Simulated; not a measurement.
# C3H7CdF: single points with varied inputs, part 2 of 2

Gaussian basis; the settings change from run to run. Earlier steps stand in the parts before.

## (9) HF/def2-TZVPP

Set apart from the defaults: a point charge of -1.00 e beside it.

Contents of in.yaml:

```yaml
crystal:
  periodic: [false, false, false]
  atoms:
    - {symbol: C, position_ang: [-1.194493, -0.539695, 0.515350]}
    - {symbol: C, position_ang: [0.073069, 0.277957, 0.315828]}
    - {symbol: C, position_ang: [1.280026, -0.610951, 0.054801]}
    - {symbol: Cd, position_ang: [-0.167151, 1.734102, -1.196429]}
    - {symbol: F, position_ang: [-0.389278, 3.084199, -2.590307]}
    - {symbol: H, position_ang: [-2.059212, 0.079332, 0.765231]}
    - {symbol: H, position_ang: [-1.449939, -1.122517, -0.373954]}
    - {symbol: H, position_ang: [-1.056384, -1.255979, 1.336093]}
    - {symbol: H, position_ang: [0.258260, 0.866746, 1.219702]}
    - {symbol: H, position_ang: [2.209826, -0.043651, -0.028913]}
    - {symbol: H, position_ang: [1.166061, -1.197626, -0.860959]}
    - {symbol: H, position_ang: [1.406316, -1.327116, 0.877555]}
basis:
  gaussian: {orbitals: def2-TZVPP, point_charges: [{charge: -1.00, position_ang: [7.164, 0.731, -0.183]}]}
hamiltonian: {xc: {name: HF}}
output: {forces: true}
```

Command:

```sh
> dft run in.yaml --threads 4 --pin off --events-out ev --progress --plain --max-ram 11315MiB
```

Log, cut to the lines that bear on the results:

```text
Functional definition: HF
  name "HF"
  cite "Fock, Z. Phys. 61, 126 (1930) doi:10.1007/BF01340294"
  parent pbe
[...]
1825 factors; their error is unknown
[...]
mean field -10451.15388364 eV, -384.0728211774 hartree, gradient 7.5e-6 eV, S^2 0.000000; 0 other end points of the search recorded, 0 dependent functions left out
[...]
reference -10451.15388364 eV, -384.0728211774 hartree; 27, 27 occupied and 251, 251 virtual orbitals, 1825 factors
Total energy: -10451.15388364 eV, -384.0728211774 hartree
Atom 0 at    -1.194493    -0.539695     0.515350 Å, force    -0.314696    -0.364835     0.246264 eV/Å
Atom 1 at     0.073069     0.277957     0.315828 Å, force     0.003813     0.187714     0.433526 eV/Å
Atom 2 at     1.280026    -0.610951     0.054801 Å, force     0.439124    -0.305549     0.054803 eV/Å
Atom 3 at    -0.167151     1.734102    -1.196429 Å, force     0.141631     0.425724    -0.434251 eV/Å
Atom 4 at    -0.389278     3.084199    -2.590307 Å, force    -0.108152     0.075249    -0.072880 eV/Å
Atom 5 at    -2.059212     0.079332     0.765231 Å, force     0.193039    -0.158467    -0.057762 eV/Å
Atom 6 at    -1.449939    -1.122517    -0.373954 Å, force     0.051441     0.147808     0.227699 eV/Å
Atom 7 at    -1.056384    -1.255979     1.336093 Å, force    -0.105312     0.154210    -0.216514 eV/Å
Atom 8 at     0.258260     0.866746     1.219702 Å, force    -0.044756    -0.284913    -0.202149 eV/Å
Atom 9 at     2.209826    -0.043651    -0.028913 Å, force    -0.271444    -0.219254     0.034717 eV/Å
Atom 10 at     1.166061    -1.197626    -0.860959 Å, force     0.037974     0.156825     0.228462 eV/Å
Atom 11 at     1.406316    -1.327116     0.877555 Å, force     0.024070     0.190126    -0.247986 eV/Å
Dipole moment:     0.251112    -0.509898     0.560905 e Å
```

Run time: 4.3 s. Hardware: 4 threads of Arm Neoverse V2, shared host; peak memory 0.89 GiB.

Largest force 0.624 eV/Å, dipole 3.84 D.

## (10) RPBE/x2c-TZVPPall

Options: atoms shaken by 0.15 Å, high accuracy.

Contents of in.yaml:

```yaml
crystal:
  periodic: [false, false, false]
  atoms:
    - {symbol: C, position_ang: [-1.275963, -0.463055, 0.632381]}
    - {symbol: C, position_ang: [0.137126, 0.288144, 0.065439]}
    - {symbol: C, position_ang: [1.250127, -0.333268, 0.086321]}
    - {symbol: Cd, position_ang: [-0.037631, 1.663140, -1.230425]}
    - {symbol: F, position_ang: [-0.432148, 3.016987, -2.614973]}
    - {symbol: H, position_ang: [-2.226027, 0.366152, 0.690790]}
    - {symbol: H, position_ang: [-1.259591, -1.252203, -0.120152]}
    - {symbol: H, position_ang: [-1.115905, -1.048113, 1.257915]}
    - {symbol: H, position_ang: [0.237326, 0.587371, 1.571404]}
    - {symbol: H, position_ang: [2.322460, -0.156349, 0.084932]}
    - {symbol: H, position_ang: [1.387505, -1.218986, -0.651544]}
    - {symbol: H, position_ang: [1.505328, -1.226317, 0.698278]}
basis:
  gaussian: {orbitals: x2c-TZVPPall}
hamiltonian: {xc: {name: RPBE}}
accuracy: high
output: {forces: true}
```

Same command.

Log, cut to the lines that bear on the results:

```text
Functional definition: RPBE
  name "RPBE"
  cite "Hammer, Hansen & Nørskov, Phys. Rev. B 59, 7413 (1999) doi:10.1103/PhysRevB.59.7413"
  cite "Perdew, Burke & Ernzerhof, Phys. Rev. Lett. 77, 3865 (1996) doi:10.1103/PhysRevLett.77.3865"
[...]
5184 factors; integrals over basis functions are off by at most 3.9e-8 eV
[...]
mean field -158161.03074566 eV, -5812.3106745060 hartree, gradient 3.7e-8 eV, S^2 0.000000; 0 other end points of the search recorded, 0 dependent functions left out
[...]
reference -158161.03075030 eV, -5812.3106746765 hartree; 41, 41 occupied and 260, 260 virtual orbitals, 5184 factors
Total energy: -158161.03075030 eV, -5812.3106746765 hartree
Relativity: scalar
Atom 0 at    -1.275963    -0.463055     0.632381 Å, force    -2.274428    10.418698   -12.747959 eV/Å
Atom 1 at     0.137126     0.288144     0.065439 Å, force    -9.088291     3.457034     8.954689 eV/Å
Atom 2 at     1.250127    -0.333268     0.086321 Å, force    10.609931   -10.834656    -1.505443 eV/Å
Atom 3 at    -0.037631     1.663140    -1.230425 Å, force    -1.023927     3.230569    -2.499458 eV/Å
Atom 4 at    -0.432148     3.016987    -2.614973 Å, force     0.177713    -0.057190     0.043128 eV/Å
Atom 5 at    -2.226027     0.366152     0.690790 Å, force     2.599921    -2.811762    -0.147893 eV/Å
Atom 6 at    -1.259591    -1.252203    -0.120152 Å, force    -1.778862    -0.032259    -1.496399 eV/Å
Atom 7 at    -1.115905    -1.048113     1.257915 Å, force     2.627495    -8.154541    12.065744 eV/Å
Atom 8 at     0.237326     0.587371     1.571404 Å, force    -0.218192     1.290590    -3.033050 eV/Å
Atom 9 at     2.322460    -0.156349     0.084932 Å, force     0.312603     2.405284    -0.273151 eV/Å
Atom 10 at     1.387505    -1.218986    -0.651544 Å, force    -0.680605     0.929008    -1.628072 eV/Å
Atom 11 at     1.505328    -1.226317     0.698278 Å, force    -1.263357     0.159225     2.267865 eV/Å
Dipole moment:     0.186713    -0.611604     0.468895 e Å
```

It took 30 s on 4 threads of Arm Neoverse V2, shared host; peak memory 2.5 GiB.

Largest force 16.620 eV/Å, dipole 3.81 D.

## (11) All runs side by side

```tsv
level	charge	multiplicity	geometry	functions	energy (eV)	time
r2SCANh/def2-TZVPP	0	3	shaken	278	-10503.601	27 s
BLYP/STO-3G	0	1	relaxed	54	-153168.817	1.4 s
CAM-B3LYP/ANO-RCC-VTZP	0	3	relaxed	286	-158168.437	42 s
B97M-V/def2-TZVP	-1	2	shaken	206	-10508.164	2.6 min
B3LYP/x2c-TZVPPall	0	1	shaken, point charge	301	-158168.514	17 s
B2GP-PLYP/def2-TZVP	0	1	relaxed	206	-10499.398	8.5 s
BLYP/ANO-RCC-VTZP	0	1	relaxed	286	-158170.545	12 s
HF/def2-TZVPP	0	1	relaxed, point charge	278	-10451.154	4.3 s
RPBE/x2c-TZVPPall	0	1	shaken	301	-158161.031	30 s
```

## (12) What came out

The summary covers parts 1 to 2.

```
                                         quantity                      value
                                             runs                          9
                                         quickest         BLYP/STO-3G, 1.4 s
                                          slowest  B97M-V/def2-TZVP, 2.6 min
spread of total energies, same state and geometry                147671.1 eV
                  dipole, same state and geometry             0.29 to 4.02 D
```

Run time spans a factor of 111, from BLYP/STO-3G to B97M-V/def2-TZVP. The jobs differ in tasks and options as well as level. Total energies at one charge and spin differ by 147671 eV between levels, so only differences within one level mean anything. Some of these runs are scalar-relativistic and others not, which shifts the totals of all-electron atoms past neon by several eV an atom and more; core potentials, where a basis has them, take the core out of the total altogether. At the PBE0-D4/def2-TZVP geometry and in the same state, the sound runs without point charges leave forces up to 4.36 eV/Å (BLYP/STO-3G), against 16.6 eV/Å where the atoms were moved.
